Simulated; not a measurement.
# BH5S2Si: one molecule under many settings

How do the results and run time of BH5S2Si respond when the settings are drawn wide?

Program: an electronic-structure code, Gaussian basis. Level of theory: the settings change from run to run. These are calculated values, not measurements.

## Step 1: The relaxed structure

An earlier PBE0-D4 in a triple-zeta def2 set relaxation fixed the geometry.

9 atoms, charge 0, spin multiplicity 1.

Atoms are counted from 1 here; the program's logs count them from 0.

Bond lengths: Si1–B2 2.008 Å, Si1–H5 1.492 Å, Si1–H6 1.493 Å, Si1–H7 1.491 Å, B2–S3 1.903 Å, B2–S4 1.976 Å, B2–H8 1.196 Å, S3–S4 2.045 Å, S4–H9 1.352 Å. Angles: B2–Si1–H5 112.9°, B2–Si1–H6 110.6°, B2–Si1–H7 110.6°, H5–Si1–H6 107.6°, H5–Si1–H7 107.5°, H6–Si1–H7 107.6°, Si1–B2–S3 116.9°, Si1–B2–S4 111.9°, Si1–B2–H8 123.4°, S3–B2–S4 63.6°, S3–B2–H8 115.2°, S4–B2–H8 109.9°, B2–S3–S4 59.9°, B2–S4–S3 56.4°, B2–S4–H9 98.3°, S3–S4–H9 100.4°.

As a file:

```xyz
9
BH5S2Si
Si    0.39772    0.59572   -1.25665
B    -0.16827   -0.66291    0.20151
S     1.07585   -0.96328    1.60946
S    -0.51676    0.28702    1.89885
H    -0.74796    1.08348   -2.07788
H     1.08185    1.79095   -0.68094
H     1.35847   -0.07148   -2.18111
H    -0.97835   -1.52907    0.04503
H    -1.41404   -0.57682    2.42463
```

## Step 2: SVWN5/def2-TZVP

Set apart from the defaults: charge -1, multiplicity 2, high accuracy.

Input file in.yaml:

```yaml
crystal:
  periodic: [false, false, false]
  atoms:
    - {symbol: Si, position_ang: [0.397717, 0.595718, -1.256648]}
    - {symbol: B, position_ang: [-0.168274, -0.662911, 0.201510]}
    - {symbol: S, position_ang: [1.075846, -0.963279, 1.609461]}
    - {symbol: S, position_ang: [-0.516759, 0.287017, 1.898850]}
    - {symbol: H, position_ang: [-0.747960, 1.083482, -2.077881]}
    - {symbol: H, position_ang: [1.081852, 1.790946, -0.680940]}
    - {symbol: H, position_ang: [1.358469, -0.071479, -2.181111]}
    - {symbol: H, position_ang: [-0.978353, -1.529075, 0.045031]}
    - {symbol: H, position_ang: [-1.414039, -0.576819, 2.424626]}
basis:
  gaussian: {orbitals: def2-TZVP}
total_charge: -1
magnetization: {spin_polarized: true, initial_magnetization: 1}
hamiltonian: {xc: {name: SVWN5}}
accuracy: high
```

Run with:

```bash
$ dft run in.yaml --threads 2 --pin off --events-out ev --progress --plain --max-ram 4352MiB
```

Standard output:

```text
Functional definition: SVWN5
  name "SVWN5"
  cite "Dirac, Proc. Camb. Phil. Soc. 26, 376 (1930) doi:10.1017/S0305004100016108"
  cite "Slater, Phys. Rev. 81, 385 (1951) doi:10.1103/PhysRev.81.385"
  cite "Vosko, Wilk & Nusair, Can. J. Phys. 58, 1200 (1980) doi:10.1139/p80-159"
  exchange = slater_x
  correlation = vwn5_c
3132 factors; integrals over basis functions are off by at most 3.8e-9 eV
mean field evaluation 1: about -30187.7315 eV, gradient 2.7e1 eV
mean field evaluation 2: about -30160.5705 eV, gradient 6.2e1 eV
mean field evaluation 4: about -30193.0352 eV, gradient 4.1e0 eV
mean field evaluation 8: about -30193.1214 eV, gradient 5.4e-1 eV
mean field evaluation 16: about -30193.1232 eV, gradient 2.9e-4 eV
mean field evaluation 32: about -30188.8042 eV, gradient 1.3e1 eV
mean field -30193.12315649 eV, -1109.5768103671 hartree, gradient 5.6e-8 eV, S^2 0.751009; 6 other end points of the search recorded, 0 dependent functions left out
reference -30193.12316017 eV, -1109.5768105024 hartree; 29, 28 occupied and 143, 144 virtual orbitals, 3132 factors
Total energy: -30193.12316017 eV, -1109.5768105024 hartree
```

It took 21 s on 2 threads of Arm Neoverse N1, shared host; peak memory 0.8 GiB.

⟨S²⟩ 0.751.

## Step 3: SPW92/def2-mTZVPP

Set apart from the defaults: density fitting with def2-universal-jkfit.

in.yaml, as its differences from that of step 2:

```diff
@@ -13,6 +13,3 @@
 basis:
-  gaussian: {orbitals: def2-TZVP}
-total_charge: -1
-magnetization: {spin_polarized: true, initial_magnetization: 1}
-hamiltonian: {xc: {name: SVWN5}}
-accuracy: high
+  gaussian: {orbitals: def2-mTZVPP, fitting: {mean_field: def2-universal-jkfit}}
+hamiltonian: {xc: {name: SPW92}}
```

Same command.

Standard output:

```text
Functional definition: SPW92
  name "SPW92"
  cite "Dirac, Proc. Camb. Phil. Soc. 26, 376 (1930) doi:10.1017/S0305004100016108"
  cite "Slater, Phys. Rev. 81, 385 (1951) doi:10.1103/PhysRev.81.385"
  cite "Perdew & Wang, Phys. Rev. B 45, 13244 (1992) doi:10.1103/PhysRevB.45.13244"
  exchange = slater_x
  correlation = pw_c
549 factors; integrals over basis functions are off by at most 3.4e-1 eV
mean field evaluation 1: about -30185.8218 eV, gradient 4.4e1 eV
mean field evaluation 2: about -30142.7799 eV, gradient 9.8e1 eV
mean field evaluation 4: about -30191.6143 eV, gradient 9.6e0 eV
mean field evaluation 8: about -30191.8901 eV, gradient 1.7e-1 eV
mean field evaluation 16: about -30191.8907 eV, gradient 4.9e-5 eV
mean field -30191.89065390 eV, -1109.5315167322 hartree, gradient 4.9e-5 eV, S^2 0.000000; 0 other end points of the search recorded, 0 dependent functions left out
reference -30191.89069518 eV, -1109.5315182493 hartree; 28, 28 occupied and 97, 97 virtual orbitals, 549 factors
Total energy: -30191.89069518 eV, -1109.5315182493 hartree
```

Run time: 1.4 s. Hardware: 2 threads of Arm Neoverse N1, shared host.

## Step 4: SVWN5/cc-pVTZ-DK

This run has atoms shaken by 0.15 Å.

Input file in.yaml:

```yaml
crystal:
  periodic: [false, false, false]
  atoms:
    - {symbol: Si, position_ang: [0.295107, 0.469440, -1.328978]}
    - {symbol: B, position_ang: [-0.158182, -0.778933, 0.288846]}
    - {symbol: S, position_ang: [1.159974, -1.222249, 1.465434]}
    - {symbol: S, position_ang: [-0.255045, 0.029389, 1.988263]}
    - {symbol: H, position_ang: [-0.808500, 1.321805, -2.057307]}
    - {symbol: H, position_ang: [0.995714, 1.841939, -0.633855]}
    - {symbol: H, position_ang: [1.532059, -0.001401, -2.410158]}
    - {symbol: H, position_ang: [-0.992904, -1.426231, 0.052591]}
    - {symbol: H, position_ang: [-1.550004, -0.510888, 2.245480]}
basis:
  gaussian: {orbitals: cc-pVTZ-DK}
hamiltonian: {xc: {name: SVWN5}}
output: {forces: true}
```

The command is unchanged.

Standard output (excerpt; [...] marks lines left out):

```text
Functional definition: SVWN5
  name "SVWN5"
  cite "Dirac, Proc. Camb. Phil. Soc. 26, 376 (1930) doi:10.1017/S0305004100016108"
  cite "Slater, Phys. Rev. 81, 385 (1951) doi:10.1103/PhysRev.81.385"
  cite "Vosko, Wilk & Nusair, Can. J. Phys. 58, 1200 (1980) doi:10.1139/p80-159"
[...]
1322 factors; their error is unknown
[...]
mean field -30266.78087828 eV, -1112.2836817157 hartree, gradient 4.5e-5 eV, S^2 0.000000; 0 other end points of the search recorded, 0 dependent functions left out
[...]
reference -30266.78091804 eV, -1112.2836831770 hartree; 28, 28 occupied and 174, 174 virtual orbitals, 1322 factors
Total energy: -30266.78091804 eV, -1112.2836831770 hartree
Relativity: scalar
Atom 0 at     0.295107     0.469440    -1.328978 Å, force     1.951734     1.983845     0.246862 eV/Å
Atom 1 at    -0.158182    -0.778933     0.288846 Å, force     2.277056     2.929810    -2.010784 eV/Å
Atom 2 at     1.159974    -1.222249     1.465434 Å, force     1.220167    -1.902388     0.369140 eV/Å
Atom 3 at    -0.255045     0.029389     1.988263 Å, force    -1.838513     2.311084     0.609601 eV/Å
Atom 4 at    -0.808500     1.321805    -2.057307 Å, force     0.472377    -1.025043     0.247706 eV/Å
Atom 5 at     0.995714     1.841939    -0.633855 Å, force    -0.555872    -1.613949    -0.651888 eV/Å
Atom 6 at     1.532059    -0.001401    -2.410158 Å, force    -1.758306     0.423411     1.304742 eV/Å
Atom 7 at    -0.992904    -1.426231     0.052591 Å, force    -2.726217    -2.535675    -0.305812 eV/Å
Atom 8 at    -1.550004    -0.510888     2.245480 Å, force     0.957574    -0.571096     0.190433 eV/Å
Dipole moment:    -0.325461    -0.220299     0.582610 e Å
```

It took 4.1 s on 2 threads of Arm Neoverse N1, shared host; peak memory 0.25 GiB.

Largest force 4.220 eV/Å, dipole 3.38 D.

## Step 5: LC-wPBE/cc-pVTZ-DK

This run has coordinates scaled by 0.96.

Input file in.yaml:

```yaml
crystal:
  periodic: [false, false, false]
  atoms:
    - {symbol: Si, position_ang: [0.381809, 0.571890, -1.206382]}
    - {symbol: B, position_ang: [-0.161543, -0.636395, 0.193450]}
    - {symbol: S, position_ang: [1.032812, -0.924748, 1.545083]}
    - {symbol: S, position_ang: [-0.496089, 0.275537, 1.822896]}
    - {symbol: H, position_ang: [-0.718042, 1.040143, -1.994766]}
    - {symbol: H, position_ang: [1.038578, 1.719308, -0.653702]}
    - {symbol: H, position_ang: [1.304130, -0.068620, -2.093866]}
    - {symbol: H, position_ang: [-0.939219, -1.467912, 0.043229]}
    - {symbol: H, position_ang: [-1.357477, -0.553746, 2.327641]}
basis:
  gaussian: {orbitals: cc-pVTZ-DK}
hamiltonian: {xc: {name: LC-wPBE}}
output: {forces: true}
```

Launched as before.

Standard output (excerpt; [...] marks lines left out):

```text
Functional definition: LC-wPBE
  name "LC-wPBE"
  cite "Vydrov & Scuseria, J. Chem. Phys. 125, 234109 (2006) doi:10.1063/1.2409292"
  cite "Heyd & Scuseria, J. Chem. Phys. 120, 7274 (2004) doi:10.1063/1.1668634"
  cite "Ernzerhof & Perdew, J. Chem. Phys. 109, 3313 (1998) doi:10.1063/1.476928"
  cite "Perdew, Burke & Ernzerhof, Phys. Rev. Lett. 77, 3865 (1996) doi:10.1103/PhysRevLett.77.3865"
  parent pbe
[...]
1322 factors; their error is unknown
414 factors; integrals over basis functions are off by at most 2.4e-5 eV
[...]
mean field -30374.09643995 eV, -1116.2274558662 hartree, gradient 2.4e-5 eV, S^2 0.000000; 0 other end points of the search recorded, 0 dependent functions left out
[...]
reference -30374.09643996 eV, -1116.2274558665 hartree; 28, 28 occupied and 174, 174 virtual orbitals, 1322 factors
Total energy: -30374.09643996 eV, -1116.2274558665 hartree
Relativity: scalar
Atom 0 at     0.381809     0.571890    -1.206382 Å, force    -0.059031    -0.068133    -0.109603 eV/Å
Atom 1 at    -0.161543    -0.636395     0.193450 Å, force    -0.150998    -0.000993    -0.260219 eV/Å
Atom 2 at     1.032812    -0.924748     1.545083 Å, force     2.075324    -1.207497     0.634850 eV/Å
Atom 3 at    -0.496089     0.275537     1.822896 Å, force    -0.473736     2.200509     0.314056 eV/Å
Atom 4 at    -0.718042     1.040143    -1.994766 Å, force    -0.912832     0.408134    -0.668985 eV/Å
Atom 5 at     1.038578     1.719308    -0.653702 Å, force     0.550812     0.956589     0.470701 eV/Å
Atom 6 at     1.304130    -0.068620    -2.093866 Å, force     0.776104    -0.516015    -0.758798 eV/Å
Atom 7 at    -0.939219    -1.467912     0.043229 Å, force    -0.812578    -0.883388    -0.221100 eV/Å
Atom 8 at    -1.357477    -0.553746     2.327641 Å, force    -0.993065    -0.889206     0.599098 eV/Å
Dipole moment:    -0.343507    -0.034027     0.473782 e Å
```

Wall time 8.5 s (2 threads of Arm Neoverse N1, shared host); peak memory 0.37 GiB.

Largest force 2.484 eV/Å, dipole 2.82 D.

## Step 6: HF/cc-pVTZ-DK

This run has coordinates scaled by 1.12.

Input file in.yaml:

```yaml
crystal:
  periodic: [false, false, false]
  atoms:
    - {symbol: Si, position_ang: [0.445444, 0.667205, -1.407445]}
    - {symbol: B, position_ang: [-0.188466, -0.742461, 0.225691]}
    - {symbol: S, position_ang: [1.204948, -1.078872, 1.802596]}
    - {symbol: S, position_ang: [-0.578770, 0.321460, 2.126712]}
    - {symbol: H, position_ang: [-0.837715, 1.213500, -2.327227]}
    - {symbol: H, position_ang: [1.211675, 2.005859, -0.762652]}
    - {symbol: H, position_ang: [1.521485, -0.080057, -2.442844]}
    - {symbol: H, position_ang: [-1.095755, -1.712564, 0.050434]}
    - {symbol: H, position_ang: [-1.583723, -0.646037, 2.715581]}
basis:
  gaussian: {orbitals: cc-pVTZ-DK}
hamiltonian: {xc: {name: HF}}
```

The command is unchanged.

Standard output:

```text
Functional definition: HF
  name "HF"
  cite "Fock, Z. Phys. 61, 126 (1930) doi:10.1007/BF01340294"
  parent pbe
  exchange = exact_x
  correlation = 0
1662 factors; their error is unknown
mean field evaluation 1: about -30319.6969 eV, gradient 1.9e1 eV
mean field evaluation 2: about -30321.3213 eV, gradient 9.4e0 eV
mean field evaluation 4: about -30321.6894 eV, gradient 6.9e-1 eV
mean field evaluation 8: about -30321.6931 eV, gradient 1.1e-1 eV
mean field evaluation 16: about -30314.8011 eV, gradient 1.9e1 eV
mean field evaluation 32: about -30321.6933 eV, gradient 4.3e-2 eV
mean field -30322.07639720 eV, -1114.3157545554 hartree, gradient 1.9e-5 eV, S^2 0.000000; 0 other end points of the search recorded, 0 dependent functions left out
reference -30322.07639720 eV, -1114.3157545554 hartree; 28, 28 occupied and 174, 174 virtual orbitals, 1662 factors
Total energy: -30322.07639720 eV, -1114.3157545554 hartree
Relativity: scalar
```

Run time: 7.5 s. Hardware: 2 threads of Arm Neoverse N1, shared host; peak memory 0.54 GiB.

## Step 7: B2GP-PLYP/def2-SVPD

Options: high accuracy.

Input file in.yaml:

```yaml
crystal:
  periodic: [false, false, false]
  atoms:
    - {symbol: Si, position_ang: [0.397717, 0.595718, -1.256648]}
    - {symbol: B, position_ang: [-0.168274, -0.662911, 0.201510]}
    - {symbol: S, position_ang: [1.075846, -0.963279, 1.609461]}
    - {symbol: S, position_ang: [-0.516759, 0.287017, 1.898850]}
    - {symbol: H, position_ang: [-0.747960, 1.083482, -2.077881]}
    - {symbol: H, position_ang: [1.081852, 1.790946, -0.680940]}
    - {symbol: H, position_ang: [1.358469, -0.071479, -2.181111]}
    - {symbol: H, position_ang: [-0.978353, -1.529075, 0.045031]}
    - {symbol: H, position_ang: [-1.414039, -0.576819, 2.424626]}
basis:
  gaussian: {orbitals: def2-SVPD}
hamiltonian: {xc: {name: B2GP-PLYP}}
accuracy: high
output: {forces: true}
```

Launched as before.

Standard output (excerpt; [...] marks lines left out):

```text
Functional definition: B2GP-PLYP
  name "B2GP-PLYP"
  cite "Karton, Tarnopolsky, Lamère, Schatz & Martin, J. Phys. Chem. A 112, 12868 (2008) doi:10.1021/jp801805p"
  cite "Becke, Phys. Rev. A 38, 3098 (1988) doi:10.1103/PhysRevA.38.3098"
  cite "Lee, Yang & Parr, Phys. Rev. B 37, 785 (1988) doi:10.1103/PhysRevB.37.785"
[...]
2687 factors; integrals over basis functions are off by at most 3.4e-9 eV
[...]
mean field -30274.77564508 eV, -1112.5774839767 hartree, gradient 4.5e-8 eV, S^2 0.000000; 0 other end points of the search recorded, 0 dependent functions left out
16 core orbitals not correlated: weight in the atoms' cores, before any rotation towards them, 1.000 or more for the frozen orbitals, at most 0.000 for the correlated occupied ones
reference -30274.77566671 eV, -1112.5774847715 hartree; 12, 12 occupied and 110, 110 virtual orbitals, 2687 factors
second order -15.69096104 eV of doubles, -0.00000000 eV of singles
[...]
Total energy: -30280.42441268 eV, -1112.7850723573 hartree
Atom 0 at     0.397717     0.595718    -1.256648 Å, force     0.051995     0.080179    -0.165264 eV/Å
Atom 1 at    -0.168274    -0.662911     0.201510 Å, force     0.015215    -0.033959    -0.184276 eV/Å
Atom 2 at     1.075846    -0.963279     1.609461 Å, force     0.797962    -0.604770    -0.024533 eV/Å
Atom 3 at    -0.516759     0.287017     1.898850 Å, force    -0.755589     0.674864     0.318672 eV/Å
Atom 4 at    -0.747960     1.083482    -2.077881 Å, force     0.021117    -0.007049     0.015675 eV/Å
Atom 5 at     1.081852     1.790946    -0.680940 Å, force    -0.015874    -0.023856    -0.006265 eV/Å
Atom 6 at     1.358469    -0.071479    -2.181111 Å, force    -0.016146     0.018626     0.010909 eV/Å
Atom 7 at    -0.978353    -1.529075     0.045031 Å, force    -0.070221    -0.081123    -0.008421 eV/Å
Atom 8 at    -1.414039    -0.576819     2.424626 Å, force    -0.028458    -0.022912     0.043503 eV/Å
Dipole moment:    -0.344274    -0.030561     0.440439 e Å
```

Run time: 62 s. Hardware: 2 threads of Arm Neoverse N1, shared host; peak memory 0.68 GiB.

Largest force 1.062 eV/Å, dipole 2.69 D.

## Step 8: RPA/x2c-TZVPPall

Set apart from the defaults: coordinates scaled by 1.25, the search for lower states set to off.

Input file in.yaml:

```yaml
crystal:
  periodic: [false, false, false]
  atoms:
    - {symbol: Si, position_ang: [0.497147, 0.744648, -1.570809]}
    - {symbol: B, position_ang: [-0.210342, -0.828639, 0.251888]}
    - {symbol: S, position_ang: [1.344808, -1.204098, 2.011826]}
    - {symbol: S, position_ang: [-0.645949, 0.358772, 2.373562]}
    - {symbol: H, position_ang: [-0.934950, 1.354353, -2.597351]}
    - {symbol: H, position_ang: [1.352315, 2.238682, -0.851174]}
    - {symbol: H, position_ang: [1.698086, -0.089349, -2.726389]}
    - {symbol: H, position_ang: [-1.222941, -1.911343, 0.056288]}
    - {symbol: H, position_ang: [-1.767548, -0.721024, 3.030783]}
basis:
  gaussian: {orbitals: x2c-TZVPPall}
hamiltonian: {xc: {name: PBE0}}
correlation: {method: rpa}
scf: {lower_state_search: off}
```

Launched as before.

Standard output (excerpt; [...] marks lines left out):

```text
Functional definition: PBE0
  name "PBE0"
  cite "Adamo & Barone, J. Chem. Phys. 110, 6158 (1999) doi:10.1063/1.478522"
  cite "Perdew, Burke & Ernzerhof, Phys. Rev. Lett. 77, 3865 (1996) doi:10.1103/PhysRevLett.77.3865"
  parent pbe
[...]
1327 factors; integrals over basis functions are off by at most 9.2e-4 eV
[...]
mean field -30364.17268400 eV, -1115.8627645615 hartree, gradient 7.2e-6 eV, S^2 0.000000; 0 other end points of the search recorded, 0 dependent functions left out
16 core orbitals not correlated: weight in the atoms' cores, before any rotation towards them, 1.000 or more for the frozen orbitals, at most 0.000 for the correlated occupied ones
reference -30315.23765643 eV, -1114.0644354678 hartree; 12, 12 occupied and 199, 199 virtual orbitals, 1327 factors
Total energy: -30342.26374432 eV, -1115.0576258786 hartree
Relativity: scalar
Checks for a lower state left out: stability, starts, cluster_reference, orbital_swaps, neighbouring_geometries, increment
```

It took 9.5 s on 2 threads of Arm Neoverse N1, shared host; peak memory 0.46 GiB.

## Step 9: PBE-QIDH/def2-TZVPP

This run has charge -1, multiplicity 2, atoms shaken by 0.08 Å, finite nuclei.

Input file in.yaml:

```yaml
crystal:
  periodic: [false, false, false]
  atoms:
    - {symbol: Si, position_ang: [0.375348, 0.592674, -1.336169]}
    - {symbol: B, position_ang: [-0.200839, -0.568453, 0.171134]}
    - {symbol: S, position_ang: [0.878762, -0.949143, 1.814740]}
    - {symbol: S, position_ang: [-0.443505, 0.308449, 1.944972]}
    - {symbol: H, position_ang: [-0.647308, 1.031525, -2.126074]}
    - {symbol: H, position_ang: [1.167679, 1.765062, -0.606682]}
    - {symbol: H, position_ang: [1.417194, -0.156887, -2.203777]}
    - {symbol: H, position_ang: [-1.108576, -1.422824, 0.026408]}
    - {symbol: H, position_ang: [-1.354186, -0.630953, 2.306775]}
basis:
  gaussian: {orbitals: def2-TZVPP, nuclear_model: gaussian}
total_charge: -1
magnetization: {spin_polarized: true, initial_magnetization: 1}
hamiltonian: {xc: {name: PBE-QIDH}}
output: {forces: true}
```

Same command.

Standard output (excerpt; [...] marks lines left out):

```text
Functional definition: PBE-QIDH
  name "PBE-QIDH"
  cite "Brémond, Sancho-García, Pérez-Jiménez & Adamo, J. Chem. Phys. 141, 031101 (2014) doi:10.1063/1.4890314"
  cite "Perdew, Burke & Ernzerhof, Phys. Rev. Lett. 77, 3865 (1996) doi:10.1103/PhysRevLett.77.3865"
[...]
1298 factors; integrals over basis functions are off by at most 9.5e-4 eV
[...]
a density is far from that of the atoms, so the factors are made again for it
1320 factors; integrals over basis functions are off by at most 9.5e-4 eV
[...]
mean field -30279.41616212 eV, -1112.7480198327 hartree, gradient 2.5e-6 eV, S^2 0.759683; 5 other end points of the search recorded, 0 dependent functions left out
16 core orbitals not correlated: weight in the atoms' cores, before any rotation towards them, 1.000 or more for the frozen orbitals, at most 0.000 for the correlated occupied ones
[...]
Total energy: -30285.96216179 eV, -1112.9885808834 hartree
Atom 0 at     0.375348     0.592674    -1.336169 Å, force     3.980695    -0.610932     3.068027 eV/Å
Atom 1 at    -0.200839    -0.568453     0.171134 Å, force    -0.711468    -0.730037     1.928290 eV/Å
Atom 2 at     0.878762    -0.949143     1.814740 Å, force     4.642601    -4.804267    -1.977368 eV/Å
Atom 3 at    -0.443505     0.308449     1.944972 Å, force    -2.837254     7.334949    -1.711394 eV/Å
Atom 4 at    -0.647308     1.031525    -2.126074 Å, force    -2.008994     1.051056    -1.744052 eV/Å
Atom 5 at     1.167679     1.765062    -0.606682 Å, force    -0.736689    -0.761279    -1.189223 eV/Å
Atom 6 at     1.417194    -0.156887    -2.203777 Å, force    -0.667953     0.565272     0.192842 eV/Å
Atom 7 at    -1.108576    -1.422824     0.026408 Å, force     0.831567     0.653387     0.283920 eV/Å
Atom 8 at    -1.354186    -0.630953     2.306775 Å, force    -2.492505    -2.698151     1.148958 eV/Å
Dipole moment:     0.177673     0.367507    -0.303888 e Å
```

Wall time 2.5 min (2 threads of Arm Neoverse N1, shared host); peak memory 1.1 GiB.

Largest force 8.049 eV/Å, ⟨S²⟩ 0.760.

## Step 10: The runs in one table

```tsv
level	charge	multiplicity	geometry	functions	energy (eV)	time
SVWN5/def2-TZVP	-1	2	relaxed	172	-30193.123	21 s
SPW92/def2-mTZVPP	0	1	relaxed	125	-30191.891	1.4 s
SVWN5/cc-pVTZ-DK	0	1	shaken	202	-30266.781	4.1 s
LC-wPBE/cc-pVTZ-DK	0	1	scaled	202	-30374.096	8.5 s
HF/cc-pVTZ-DK	0	1	scaled	202	-30322.076	7.5 s
B2GP-PLYP/def2-SVPD	0	1	relaxed	138	-30280.424	62 s
RPA/x2c-TZVPPall	0	1	scaled	227	-30342.264	9.5 s
PBE-QIDH/def2-TZVPP	-1	2	shaken	227	-30285.962	2.5 min
```

## Step 11: Outcome

| quantity | value |
| --- | --- |
| runs | 8 |
| quickest | SPW92/def2-mTZVPP, 1.4 s |
| slowest | PBE-QIDH/def2-TZVPP, 2.5 min |
| spread of total energies, same state and geometry | 88.5 eV |

**Reading.** PBE-QIDH/def2-TZVPP took 110 times as long as SPW92/def2-mTZVPP. The jobs differ in tasks and options as well as level. At the PBE0-D4/def2-TZVP geometry and in the same state, runs without warnings or point charges leave forces up to 1.06 eV/Å (B2GP-PLYP/def2-SVPD), against 4.2 eV/Å where the atoms were moved.
